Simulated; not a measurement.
# YAlNi (P-62m): relaxation of cell and ions, by script

What cell does YAlNi (P-62m) relax to? The task is a relaxation of cell and ions, for YAlNi (P-62m).

Program: an electronic-structure code, driven from Python. Level of theory: DFT PBEsol, plane waves, PAW. These are calculated values, not measurements.

**What was measured.**

From “Influence of Anomalous Changes in the Crystal Structure on the Transport Properties of YbNi1−xCuxAl Series of Alloys”, 2022, pmc:8911309, for a powder of YAlNi at 300 K: lattice constant a 7.0451 ± 0.0005 Å; lattice constant c 3.845 ± 0.0003 Å.

The results are compared with them further down.

## 1. The structure

The structure is hexagonal, space group P-62m (No. 189). The conventional cell has a = 6.938 Å, b = 6.938 Å, c = 3.888 Å, α = 90.00°, β = 90.00°, γ = 120.00°. Around Y (site symmetry m2m) lie 5 Ni at 2.85 to 2.89 Å and 6 Al at 3.11 to 3.18 Å. Around Al (site symmetry m2m) lie 4 Ni at 2.53 to 2.73 Å and 2 Al at 2.79 Å. Around Ni (site symmetry -6) lie 3 Al at 2.73 Å and 6 Y at 2.85 Å. Ni (site symmetry -62m) has 6 Al at 2.53 Å and 3 Y at 2.89 Å in its first shell of neighbours.

The script reads yalni.vasp:

```text
YAlNi
1.0
   6.93797335    0.00000000    0.00000000
  -3.46898668    6.00846118    0.00000000
   0.00000000    0.00000000    3.88788944
Y Al Ni
3 3 3
Direct
   0.00000000    0.58303951    0.00000000
   0.58303951    0.00000000    0.00000000
   0.41696049    0.41696049    0.00000000
   0.23254466    0.00000000    0.50000000
   0.76745534    0.76745534    0.50000000
   0.00000000    0.23254466    0.50000000
   0.66666667    0.33333333    0.50000000
   0.00000000    0.00000000    0.00000000
   0.33333333    0.66666667    0.50000000
```

## 2. The code

File vcrelax_yalni.py:

```python
import warnings

import dft as az
from ase.data import atomic_numbers
from ase.io import read
import numpy as np
import spglib

KGRID = (5, 5, 7)
FILLING = "fermi_dirac"
SMEARING_WIDTH = 0.15
FUNCTIONAL = "pbesol"
FORCE_TOL = 0.005

def edges_and_angles(cell):
    cell = np.asarray(cell)
    a, b, c = np.linalg.norm(cell, axis=1)
    cosines = cell[1] @ cell[2] / (b * c), cell[0] @ cell[2] / (a * c), cell[0] @ cell[1] / (a * b)
    return (a, b, c, *np.degrees(np.arccos(cosines)))


def main() -> None:
    warnings.simplefilter("ignore", az.DeckWarning)

    atoms = read("yalni.vasp", format="vasp")
    cell = az.Crystal.from_ase(atoms).moments(Ni=2.0)

    calculation = (
        cell.calculation()
        .spin("collinear")
        .kpoints(*KGRID)
        .occupations(FILLING, width=SMEARING_WIDTH)
        .functional(FUNCTIONAL)
        .pseudopotentials("paw")
        .basis(34 * az.Ry)
        .relax(force_tolerance=FORCE_TOL, cell=True)
    )
    steps = []


    def follow(event):
        if event["event"] != "relax_step":
            return
        row = event["data"]
        steps.append(row)
        print(f"step {row['step']:3d}  E = {row['lagrangian_ev']:.5f} eV  largest force component = {row['allowed_force_max_ev_ang']:.4f} eV/A  P = {row['pressure_gpa']:.3f} GPa")


    done = calculation.session().plan(threads=1).execute(on_event=follow)
    summary = done.report

    first, last = steps[0], steps[-1]
    symbols = [site.symbol for site in done.lattice.sites]
    print(f"energy gained {first['lagrangian_ev'] - last['lagrangian_ev']:.4f} eV in {len(steps) - 1} steps")
    for label, vectors in (("before", first["cell_ang"]), ("after", done.lattice.cell_ang)):
        print(label, "a b c (A) {:.4f} {:.4f} {:.4f}  angles {:.2f} {:.2f} {:.2f}".format(*edges_and_angles(vectors)), f" V = {abs(np.linalg.det(vectors)):.3f} A^3")
    print("final stress xx yy zz (GPa, compression positive):", np.round(np.diag(summary["stress_gpa"]), 3) + 0.0)

    fractions = [site.position_frac for site in done.lattice.sites]
    numbers = [atomic_numbers[s] for s in symbols]
    for tolerance in (1e-3, 1e-2, 1e-1):
        print(f"space group at {tolerance} A:", spglib.get_spacegroup((done.lattice.cell_ang, fractions, numbers), symprec=tolerance))

    print("atom   start x y z (A)              end x y z (A)")
    for symbol, a, b in zip(symbols, first["positions_ang"], last["positions_ang"]):
        print(f"{symbol:3s}", " ".join(f"{v:8.4f}" for v in a), "  ", " ".join(f"{v:8.4f}" for v in b))

    energy = summary["free_energy_ev"]
    print("F of the YAlNi cell: {:.6f} eV = {:.6f} Ry = {:.6f} Ha".format(energy, energy / 13.605693, energy / 27.211386))
    print("Fermi level {:.4f} eV, {} k-points, {} symmetry operations".format(summary["fermi_energy_ev"], summary["n_kpoints"], summary["n_symmetry_ops"]))


if __name__ == "__main__":
    main()
```

## 3. What the engine is handed

The engine receives this input:

```yaml
crystal:
  lattice:
    - [6.93797335, 0.0, 0.0]
    - [-3.46898668, 6.00846118, 0.0]
    - [0.0, 0.0, 3.88788944]
  atoms:
    - { symbol: "Y", position: [-2.2531338187003388e-17, 0.58303951, 0.0] }
    - { symbol: "Y", position: [0.58303951, 0.0, 0.0] }
    - { symbol: "Y", position: [0.41696048999999996, 0.41696049, 0.0] }
    - { symbol: Al, position: [0.23254466, 0.0, 0.5] }
    - { symbol: Al, position: [0.76745534, 0.76745534, 0.5] }
    - { symbol: Al, position: [5.7893164421666566e-18, 0.23254466, 0.5] }
    - { symbol: Ni, position: [0.66666667, 0.33333333, 0.5] }
    - { symbol: Ni, position: [0.0, 0.0, 0.0] }
    - { symbol: Ni, position: [0.33333333, 0.6666666699999999, 0.5] }
basis:
  ecutwfc: 462.593566181796
kpoints:
  mp_grid:
    grid: [5, 5, 7]
hamiltonian:
  xc: pbesol
  pseudopotentials:
    kind: paw
magnetization:
  spin_polarized: true
  per_species:
    Ni: 2.0
scf:
  occupations:
    method: fermi_dirac
    width: 0.15
relax:
  f_tol: 0.005
  cell: {}
```

## 4. The run

Started as:

```
$ python vcrelax_yalni.py
```

What it wrote:

```text
RunWarning: the starting moments were not kept: the SCF closed with an absolute magnetisation of 2.4e-5 μB, where they sum to 6 μB in size (3 sites). That is at most 0.1 of that sum. Measured as dr2_m measures the in/out step, that magnetisation stands 6.4e-11 eV from none, at or under the dr2_threshold of 1.0e-7 eV: it is no larger than a step whose dr2_m would equal this threshold. The system [...]
step   1  E = -30379.45627 eV  largest force component = 0.1909 eV/A  P = -1.951 GPa
step   2  E = -30379.47116 eV  largest force component = 0.0845 eV/A  P = 1.675 GPa
step   3  E = -30379.48558 eV  largest force component = 0.0237 eV/A  P = 0.001 GPa
step   4  E = -30379.48574 eV  largest force component = 0.0086 eV/A  P = -0.017 GPa
step   5  E = -30379.48577 eV  largest force component = 0.0020 eV/A  P = -0.001 GPa
step   6  E = -30379.48541 eV  largest force component = 0.0021 eV/A  P = -0.002 GPa
energy gained 0.0291 eV in 5 steps
before a b c (A) 6.9380 6.9380 3.8879  angles 90.00 90.00 120.00  V = 162.073 A^3
after a b c (A) 6.9085 6.9085 3.8402  angles 90.00 90.00 120.00  V = 158.729 A^3
final stress xx yy zz (GPa, compression positive): [ 0.006  0.006 -0.017]
space group at 0.001 A: P-62m (189)
space group at 0.01 A: P-62m (189)
space group at 0.1 A: P-62m (189)
atom   start x y z (A)              end x y z (A)
Y    -2.0226   3.5032   0.0000     -2.0156   3.4911   0.0000
Y     4.0451   0.0000   0.0000      4.0312   0.0000  -0.0000
Y     1.4464   2.5053   0.0000      1.4387   2.4918  -0.0000
Al    1.6134   0.0000   1.9439      1.6320   0.0000   1.9201
Al    2.6623   4.6112   1.9439      2.6383   4.5696   1.9201
Al   -0.8067   1.3972   1.9439     -0.8160   1.4134   1.9201
Ni    3.4690   2.0028   1.9439      3.4543   1.9943   1.9201
Ni    0.0000   0.0000   0.0000      0.0000   0.0000   0.0000
Ni   -0.0000   4.0056   1.9439     -0.0000   3.9886   1.9201
F of the YAlNi cell: -30379.485409 eV = -2232.851014 Ry = -1116.425507 Ha
Fermi level 11.8228 eV, 20 k-points, 12 symmetry operations
```

(Warnings from the package without file and line, shortened, repeats left out.)

Wall time 7.8 min (1 thread of Arm Neoverse V1, shared host); peak memory 0.83 GiB.

## 5. Size and end state of the run

From the engine's report, whether the script printed it or not:

| item | value |
| --- | --- |
| SCF cycles in all | 63 |
| k-points solved | 20 |
| plane waves | 3565 |
| bands | 64 |
| valence electrons | 96 |
| free energy (eV) | -30379.48541 |
| Fermi level (eV) | 11.823 |
| pressure (GPa; positive when compressed) | 0.00 |

## 6. The relaxation, step by step

Step by step:

```csv
step,E - E(step 1) (eV/cell),largest force component (eV/Å),pressure (GPa),volume (Å³)
1,0.0000,0.1909,-1.95,162.07
2,-0.0149,0.0845,1.68,156.13
3,-0.0293,0.0237,0.00,158.74
4,-0.0295,0.0086,-0.02,158.75
5,-0.0295,0.0020,0.00,158.73
6,-0.0291,0.0021,0.00,158.73
```

Step 1 is the start. Step 6 repeats the geometry before it on a plane-wave basis chosen anew for that cell, so its energy need not be comparable with the rows above.

|  | before | after | change |
| --- | --- | --- | --- |
| a (Å) | 6.938 | 6.909 | -0.4 % |
| b (Å) | 6.938 | 6.909 | -0.4 % |
| c (Å) | 3.888 | 3.840 | -1.2 % |
| volume (Å³/atom) | 18.01 | 17.64 | -2.1 % |
| shortest distance (Å) | 2.526 | 2.520 | -0.2 % |
| space group (0.01 Å) | P-62m | P-62m | same |

The run keeps the 12 symmetry operations of the start, so it could not have lowered the symmetry.

## 7. What came out

| quantity | value |
| --- | --- |
| free energy | -30379.4854 eV (-3375.4984 eV/atom) |
| moment, net / absolute | 0.00 / 0.00 μB per cell |
| moves of the relaxation | 4 |
| energy gained (ahead of the last change of basis) | 3.3 meV/atom |
| last largest force component | 0.0021 eV/Å |
| relaxed conventional cell | a = 6.909 Å, b = 6.909 Å, c = 3.840 Å, α = 90.00°, β = 90.00°, γ = 120.00° |
| space group at the end | P-62m |

What this shows: Against the measured lattice constant a of YAlNi, 7.0451 Å (300 K; powder; “Influence of Anomalous Changes in the Crystal Structure on the Transport Properties of YbNi1−xCuxAl Series of Alloys”, 2022, pmc:8911309), the calculated 6.909 Å is off by -1.9 %. Against the measured lattice constant c of YAlNi, 3.845 Å (300 K; powder; “Influence of Anomalous Changes in the Crystal Structure on the Transport Properties of YbNi1−xCuxAl Series of Alloys”, 2022, pmc:8911309), the calculated 3.840 Å is off by -0.1 %. That is the cell relaxed with PBEsol, without thermal expansion or zero-point motion. Over 4 moves the cell shrank by 2.1 % in volume, and the space group stayed P-62m. The starting moments died away: the state reached is non-magnetic. The SCF didn't keep the moments it started from (some shrank, vanished or turned); what is printed is the state reached. For a metal this k-point mesh is coarse: on a finer one energies can move by several to tens of meV an atom and pressures by half a GPa or more, differences at one mesh by less. Only differences from the Fermi energy are physical; the zero of the scale is a convention. Energies along a relaxation are free energies. Rows at an unchanged volume are solved on a plane-wave basis chosen afresh for that cell, so the energy jumps there and such rows are no steps of the walk. The smearing is wide enough that free energy and stress hold a thermal part of the electrons. The structure comes from a database of computed cells and needn't be a stable or known phase. The script silences the warnings on its input, which a real study should read. The starting moments were not kept in at least one run, so it stands on a weaker or other magnetic state than the one typed.
